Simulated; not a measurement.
**Mg2Tl (P-62m): relaxation of cell and ions in Python**

What cell does Mg2Tl (P-62m) relax to? A script is to give a relaxation of cell and ions; the system is Mg2Tl (P-62m).

All numbers are computed with an electronic-structure code through its Python package. Level of theory: DFT LDA, plane waves, PAW.

## 1. The structure

Symmetry: P-62m, No. 189, hexagonal system. Conventional cell: a = 8.055 Å, b = 8.055 Å, c = 3.698 Å, α = 90.00°, β = 90.00°, γ = 120.00°. Mg (site symmetry m2m) has 4 Tl at 2.91 to 2.93 Å and 6 Mg at 3.30 to 3.32 Å in its first shell of neighbours. Around Mg (site symmetry m2m) lie 5 Tl at 3.05 to 3.13 Å and 6 Mg at 3.30 to 3.32 Å. Around Tl (site symmetry -6) lie 9 Mg at 2.93 to 3.13 Å. Tl (site symmetry -62m) has 9 Mg at 2.91 to 3.05 Å in its first shell of neighbours.

No structure file is read: the coordinates are typed or built in the script.

## 2. Script

Input file mg2tl.py:

```python
# -*- coding: utf-8 -*-
"""Cell relaxation of Mg2Tl."""

from pathlib import Path
import warnings

import dft as az
from ase import Atoms
from ase.io import write
from ase.neighborlist import neighbor_list
import numpy as np
from pymatgen.core import Lattice, Structure
from pymatgen.io.ase import AseAtomsAdaptor

def edges_and_angles(cell):
    cell = np.asarray(cell)
    a, b, c = np.linalg.norm(cell, axis=1)
    cosines = cell[1] @ cell[2] / (b * c), cell[0] @ cell[2] / (a * c), cell[0] @ cell[1] / (a * b)
    return (a, b, c, *np.degrees(np.arccos(cosines)))


def main():
    warnings.simplefilter("ignore", az.DeckWarning)

    pmg_structure = Structure(
        Lattice([(8.055038, 0.0, 0.0), (-4.027519, 6.975868, 0.0), (0.0, 0.0, 3.698304)]),
        ["Mg", "Mg", "Mg", "Mg", "Mg", "Mg", "Tl", "Tl", "Tl"],
        [
            (0.279007, 0.0, 0.0),
            (0.378582, 0.378582, 0.5),
            (0.0, 0.279007, 0.0),
            (0.621418, 0.0, 0.5),
            (0.0, 0.621418, 0.5),
            (0.720993, 0.720993, 0.0),
            (1 / 3, 2 / 3, 0.0),
            (0.0, 0.0, 0.5),
            (2 / 3, 1 / 3, 0.0),
        ],
    )
    xtal = az.Crystal.from_ase(AseAtomsAdaptor.get_atoms(pmg_structure))

    # every cell quantity that the symmetry leaves free
    model = xtal.calculation()
    model = model.functional("lda")
    model = model.occupations("Marzari-Vanderbilt", width=0.15)
    model = model.kpoints(3, 3, 6)
    model = model.basis(470).relax(force_tolerance=0.005, max_steps=40, cell=True, stress_tolerance=0.1)
    model = model.density()
    model = model.potential().electron_localization_function()
    model = model.output_files(volumetric_format="npy")
    steps = []


    def follow(event):
        if event["event"] != "relax_step":
            return
        row = event["data"]
        steps.append(row)
        print(f"step {row['step']:3d}  E = {row['lagrangian_ev']:.5f} eV  largest force component = {row['allowed_force_max_ev_ang']:.4f} eV/A  P = {row['pressure_gpa']:.3f} GPa")


    done = model.session().plan(threads=1).execute(on_event=follow)
    data = done.report

    first, last = steps[0], steps[-1]
    symbols = [site.symbol for site in done.lattice.sites]
    print(f"energy gained {first['lagrangian_ev'] - last['lagrangian_ev']:.4f} eV in {len(steps) - 1} steps")
    for label, vectors in (("before", first["cell_ang"]), ("after", done.lattice.cell_ang)):
        print(label, "a b c (A) {:.4f} {:.4f} {:.4f}  angles {:.2f} {:.2f} {:.2f}".format(*edges_and_angles(vectors)), f" V = {abs(np.linalg.det(vectors)):.3f} A^3")
    print("final stress xx yy zz (GPa, compression positive):", np.round(np.diag(data["stress_gpa"]), 3) + 0.0)

    print("relaxed fractional positions")
    for site in done.lattice.sites:
        print(f"  {site.symbol:2s}", " ".join(f"{v % 1:8.5f}" for v in np.round(site.position_frac, 5)))

    print("atom   start x y z (A)              end x y z (A)")
    for symbol, a, b in zip(symbols, first["positions_ang"], last["positions_ang"]):
        print(f"{symbol:3s}", " ".join(f"{v:8.4f}" for v in a), "  ", " ".join(f"{v:8.4f}" for v in b))

    relaxed = Atoms(symbols, positions=[site.position_ang for site in done.lattice.sites], cell=done.lattice.cell_ang, pbc=True)
    write("relaxed.cif", relaxed, format="cif")

    final = Atoms(symbols, positions=last["positions_ang"], cell=done.lattice.cell_ang, pbc=True)
    i, j, d = neighbor_list("ijd", final, 4.5)
    print("neighbours within 1.1 times the shortest distance of each atom (A)")
    for atom in range(len(final)):
        near = [m for m in np.argsort(d) if i[m] == atom]
        shell = [m for m in near if d[m] < 1.1 * d[near[0]]]
        print(f"{symbols[atom]}{atom} ({len(shell)}):", ", ".join(f"{symbols[j[m]]} {d[m]:.3f}" for m in shell))

    n_atoms = len(data["lattice"]["sites"])
    print("F =", round(data["free_energy_ev"], 4), "eV for", n_atoms, "atoms")
    print("E(sigma -> 0) =", round(data["energy_sigma0_ev"], 4), "eV, TS =", round(data["entropy_ts_ev"], 5), "eV")
    print("closed by", data["closed_by"], "after", data["n_iterations"], "iterations")

    folder = Path(done.write_results("fields"))
    print("densities in e/A^3, potentials in eV, ELF without unit")
    for name in sorted(p.name for p in folder.glob("*.npy")):
        field = np.load(folder / name)
        print(f"{name:16s} {str(field.shape):16s} min {field.min():10.4f}  mean {field.mean():10.4f}  max {field.max():10.4f}")

    rho = done.density()
    total = sum(ch.density_e_per_ang3 for ch in rho.channels[:2]) if len(rho.channels) < 3 else rho.channels[0].density_e_per_ang3
    print("grid", rho.dims, "electrons", round(float(total.mean() * rho.cell_volume_ang3), 4))
    print(f"density range {total.min():.4f} to {total.max():.4f} e/A^3")
    print(np.array2string(total[:: max(rho.dims[0] // 8, 1), :: max(rho.dims[1] // 8, 1), 0], precision=3, suppress_small=True))


if __name__ == "__main__":
    main()
```

## 3. Launch

The run is started by

```sh
python mg2tl.py
```

Standard output:

```text
step   1  E = -44850.30374 eV  largest force component = 0.0940 eV/A  P = -1.989 GPa
step   2  E = -44850.47106 eV  largest force component = 0.0711 eV/A  P = 0.226 GPa
step   3  E = -44850.46495 eV  largest force component = 0.0940 eV/A  P = 1.436 GPa
step   4  E = -44850.51440 eV  largest force component = 0.0178 eV/A  P = 0.141 GPa
step   5  E = -44850.51540 eV  largest force component = 0.0090 eV/A  P = 0.055 GPa
step   6  E = -44850.51549 eV  largest force component = 0.0027 eV/A  P = -0.006 GPa
step   7  E = -44850.51532 eV  largest force component = 0.0027 eV/A  P = -0.007 GPa
energy gained 0.2116 eV in 6 steps
before a b c (A) 8.0550 8.0550 3.6983  angles 90.00 90.00 120.00  V = 207.811 A^3
after a b c (A) 8.1242 8.1242 3.4464  angles 90.00 90.00 120.00  V = 196.995 A^3
final stress xx yy zz (GPa, compression positive): [-0.004 -0.004 -0.014]
relaxed fractional positions
  Mg  0.28890  0.00000  0.00000
  Mg  0.37404  0.37404  0.50000
  Mg  0.00000  0.28890  0.00000
  Mg  0.62596  0.00000  0.50000
  Mg  0.00000  0.62596  0.50000
  Mg  0.71110  0.71110  0.00000
  Tl  0.33333  0.66667  0.00000
  Tl  0.00000  0.00000  0.50000
  Tl  0.66667  0.33333  0.00000
atom   start x y z (A)              end x y z (A)
Mg    2.2474   0.0000   0.0000      2.3471  -0.0000   0.0000
Mg    1.5247   2.6409   1.8492      1.5194   2.6316   1.7232
Mg   -1.1237   1.9463   0.0000     -1.1736   2.0327  -0.0000
Mg    5.0055   0.0000   1.8492      5.0854  -0.0000   1.7232
Mg   -2.5028   4.3349   1.8492     -2.5427   4.4041   1.7232
Mg    2.9038   5.0296   0.0000      2.8885   5.0031   0.0000
Tl   -0.0000   4.6506   0.0000     -0.0000   4.6905   0.0000
Tl    0.0000   0.0000   1.8492     -0.0000   0.0000   1.7232
Tl    4.0275   2.3253   0.0000      4.0621   2.3453   0.0000
neighbours within 1.1 times the shortest distance of each atom (A)
Mg0 (4): Tl 2.905, Tl 2.905, Tl 2.912, Tl 2.912
Mg1 (11): Tl 3.039, Tl 3.085, Tl 3.085, Tl 3.085, Tl 3.085, Mg 3.235, Mg 3.235, Mg 3.253, Mg 3.253, Mg 3.253, Mg 3.253
Mg2 (4): Tl 2.905, Tl 2.905, Tl 2.912, Tl 2.912
Mg3 (11): Tl 3.039, Tl 3.085, Tl 3.085, Tl 3.085, Tl 3.085, Mg 3.235, Mg 3.235, Mg 3.253, Mg 3.253, Mg 3.253, Mg 3.253
Mg4 (11): Tl 3.039, Tl 3.085, Tl 3.085, Tl 3.085, Tl 3.085, Mg 3.235, Mg 3.235, Mg 3.253, Mg 3.253, Mg 3.253, Mg 3.253
Mg5 (4): Tl 2.905, Tl 2.905, Tl 2.912, Tl 2.912
Tl6 (9): Mg 2.905, Mg 2.905, Mg 2.905, Mg 3.085, Mg 3.085, Mg 3.085, Mg 3.085, Mg 3.085, Mg 3.085
Tl7 (9): Mg 2.912, Mg 2.912, Mg 2.912, Mg 2.912, Mg 2.912, Mg 2.912, Mg 3.039, Mg 3.039, Mg 3.039
Tl8 (9): Mg 2.905, Mg 2.905, Mg 2.905, Mg 3.085, Mg 3.085, Mg 3.085, Mg 3.085, Mg 3.085, Mg 3.085
F = -44850.5153 eV for 9 atoms
E(sigma -> 0) = -44850.5184 eV, TS = -0.00933 eV
closed by deck_thresholds after 4 iterations
densities in e/A^3, potentials in eV, ELF without unit
elf.npy          (60, 60, 25)     min     0.0046  mean     0.3061  max     0.4940
rho.npy          (60, 60, 25)     min     0.0648  mean     0.5026  max    30.8997
v_es.npy         (60, 60, 25)     min   -91.2810  mean     3.1971  max    11.7517
v_tot.npy        (60, 60, 25)     min  -109.9035  mean    -6.4297  max     4.7179
grid (60, 60, 25) electrons 99.0
density range 0.0648 to 30.8997 e/A^3
[[ 0.139  0.116  6.511  4.559  0.099  0.085  0.069  0.072  0.121]
 [ 0.116  0.096  0.09   0.227  0.157  0.165  0.103  0.081  0.104]
 [ 6.511  0.09   0.065  0.084  0.224  1.744  0.763  0.141  4.326]
 [ 4.559  0.227  0.084  0.076  0.129  1.735  7.384  0.429  0.176]
 [ 0.099  0.157  0.224  0.129  0.09   0.173  0.776  0.411  0.112]
 [ 0.085  0.165  1.744  1.735  0.173  0.12   0.158  0.127  0.091]
 [ 0.069  0.103  0.763  7.384  0.776  0.158 29.586  0.15   0.071]
 [ 0.072  0.081  0.141  0.429  0.411  0.127  0.15   0.192  0.087]
 [ 0.121  0.104  4.326  0.176  0.112  0.091  0.071  0.087  0.126]]
```

Wall time 90 s (1 thread of Arm Neoverse V2, shared host); peak memory 0.59 GiB.

It wrote relaxed.cif:

```cif
data_image0
_chemical_formula_structural       Mg6Tl3
_chemical_formula_sum              "Mg6 Tl3"
_cell_length_a       8.12419358470024
_cell_length_b       8.12419358470024
_cell_length_c       3.4463849746530206
_cell_angle_alpha    90.0
_cell_angle_beta     90.0
_cell_angle_gamma    120.00000000000001

_space_group_name_H-M_alt    "P 1"
_space_group_IT_number       1

loop_
  _space_group_symop_operation_xyz
  'x, y, z'

loop_
  _atom_site_type_symbol
  _atom_site_label
  _atom_site_symmetry_multiplicity
  _atom_site_fract_x
  _atom_site_fract_y
  _atom_site_fract_z
  _atom_site_occupancy
  Mg  Mg1       1.0  0.28890316679818306  0.0  0.0  1.0000
  Mg  Mg2       1.0  0.37403787371049985  0.3740378737104999  0.5  1.0000
  Mg  Mg3       1.0  3.471000556621786e-17  0.28890316679818306  0.0  1.0000
  Mg  Mg4       1.0  0.6259621262895001  6.178470628537984e-20  0.5  1.0000
  Mg  Mg5       1.0  2.4923711188167394e-17  0.6259621262895001  0.5  1.0000
  Mg  Mg6       1.0  0.711096833201817  0.711096833201817  0.0  1.0000
  Tl  Tl1       1.0  0.33333333333333326  0.6666666666666666  0.0  1.0000
  Tl  Tl2       1.0  6.149125930596972e-20  1.5887565402897206e-19  0.5  1.0000
  Tl  Tl3       1.0  0.6666666666666665  0.3333333333333333  0.0  1.0000
```

## 4. Size and end state of the run

The report of the run holds:

| item | value |
| --- | --- |
| SCF cycles in all | 42 |
| k-points solved | 12 |
| plane waves | 4555 |
| bands | 60 |
| valence electrons | 99 |
| free energy (eV) | -44850.51532 |
| Fermi level (eV) | 8.658 |
| pressure (GPa; positive when compressed) | -0.01 |

## 5. Path of the relaxation

The steps of the relaxation:

| step | E - E(step 1) (eV/cell) | largest force component (eV/Å) | pressure (GPa) | volume (Å³) |
| --- | --- | --- | --- | --- |
| 1 | 0.0000 | 0.0940 | -1.99 | 207.81 |
| 2 | -0.1673 | 0.0711 | 0.23 | 196.51 |
| 3 | -0.1612 | 0.0940 | 1.44 | 191.43 |
| 4 | -0.2107 | 0.0178 | 0.14 | 196.40 |
| 5 | -0.2117 | 0.0090 | 0.06 | 196.74 |
| 6 | -0.2117 | 0.0027 | -0.01 | 196.99 |
| 7 | -0.2116 | 0.0027 | -0.01 | 196.99 |

Step 1 is the start. Step 7 repeats the geometry before it on a plane-wave basis chosen anew for that cell, so its energy need not be comparable with the rows above. Step 3 was tried and not accepted.

|  | before | after | change |
| --- | --- | --- | --- |
| a (Å) | 8.055 | 8.124 | +0.9 % |
| b (Å) | 8.055 | 8.124 | +0.9 % |
| c (Å) | 3.698 | 3.446 | -6.8 % |
| volume (Å³/atom) | 23.09 | 21.89 | -5.2 % |
| shortest distance (Å) | 2.910 | 2.905 | -0.2 % |
| space group (0.01 Å) | P-62m | P-62m | same |

Forces and stress were held to the start's 12 operations: a distortion of lower symmetry was not tested.

## 6. Density on the grid

Density in a lattice plane of the grid's cell (edges 8.12 and 8.12 Å, at 0.000 of the third edge), which holds Mg and Tl.

Values in e/Å³, 12 rows by 12 columns:
```
 0.11  0.10  0.17  2.39  0.22  0.13  0.12  0.09  0.08  0.08  0.10  0.12
 0.08  0.08  0.10  0.15  0.27  0.40  0.24  0.12  0.10  0.17  0.14  0.10
 0.06  0.08  0.12  0.43  2.35  2.27  0.42  0.14  2.91 13.65  0.17  0.08
 0.07  0.09  0.24  2.35  8.53  2.30  0.27  0.18 10.81  2.91  0.10  0.08
 0.08  0.12  0.40  2.28  2.30  0.40  0.13  0.12  0.18  0.14  0.12  0.09
 0.09  0.13  0.26  0.42  0.25  0.12  0.09  0.13  0.27  0.42  0.24  0.12
 0.12  0.18  0.14  0.12  0.09  0.08  0.12  0.40  2.30  2.27  0.40  0.13
12.32  2.30  0.10  0.08  0.07  0.09  0.25  2.30  8.53  2.35  0.27  0.22
15.02  0.23  0.08  0.06  0.08  0.12  0.42  2.28  2.35  0.43  0.15  2.39
 0.14  0.10  0.08  0.08  0.10  0.14  0.26  0.40  0.24  0.12  0.10  0.17
 0.12  0.11  0.10  0.23  2.30  0.18  0.13  0.12  0.09  0.08  0.08  0.10
 0.14  0.12  0.14 15.02 12.32  0.12  0.09  0.08  0.07  0.06  0.08  0.11
```
Columns run along the first of these edges and rows up along the second, over one cell in 12 and 12 even steps from the bottom left corner. Atoms in the plane (fractional): Mg at (0.29, 1.00), Mg at (0.00, 0.29), Mg at (0.71, 0.71), Tl at (0.33, 0.67), Tl at (0.67, 0.33).

ELF in the same plane.

Values, 12 rows by 12 columns:
```
0.23 0.27 0.06 0.35 0.10 0.44 0.41 0.41 0.35 0.27 0.27 0.26
0.23 0.27 0.22 0.36 0.43 0.35 0.39 0.47 0.22 0.06 0.06 0.27
0.25 0.35 0.47 0.37 0.28 0.28 0.37 0.36 0.33 0.37 0.06 0.27
0.32 0.41 0.38 0.27 0.01 0.28 0.43 0.06 0.40 0.33 0.22 0.35
0.37 0.41 0.35 0.28 0.27 0.35 0.44 0.08 0.06 0.36 0.47 0.41
0.39 0.44 0.43 0.37 0.38 0.41 0.39 0.44 0.43 0.37 0.39 0.41
0.08 0.06 0.37 0.47 0.41 0.37 0.41 0.35 0.28 0.28 0.35 0.44
0.38 0.35 0.22 0.35 0.33 0.41 0.38 0.27 0.01 0.28 0.43 0.10
0.35 0.09 0.27 0.25 0.35 0.47 0.37 0.28 0.27 0.37 0.36 0.35
0.06 0.27 0.23 0.27 0.22 0.37 0.43 0.35 0.38 0.47 0.22 0.06
0.26 0.23 0.27 0.09 0.35 0.06 0.44 0.41 0.41 0.35 0.27 0.27
0.21 0.26 0.06 0.35 0.38 0.08 0.39 0.37 0.32 0.25 0.23 0.23
```
Columns run along the first of these edges and rows up along the second, over one cell in 12 and 12 even steps from the bottom left corner. Atoms in the plane (fractional): Mg at (0.29, 1.00), Mg at (0.00, 0.29), Mg at (0.71, 0.71), Tl at (0.33, 0.67), Tl at (0.67, 0.33).

Both are smooth fields of the valence electrons: close to the nuclei they are not physical.


[end of part 1 of 2]
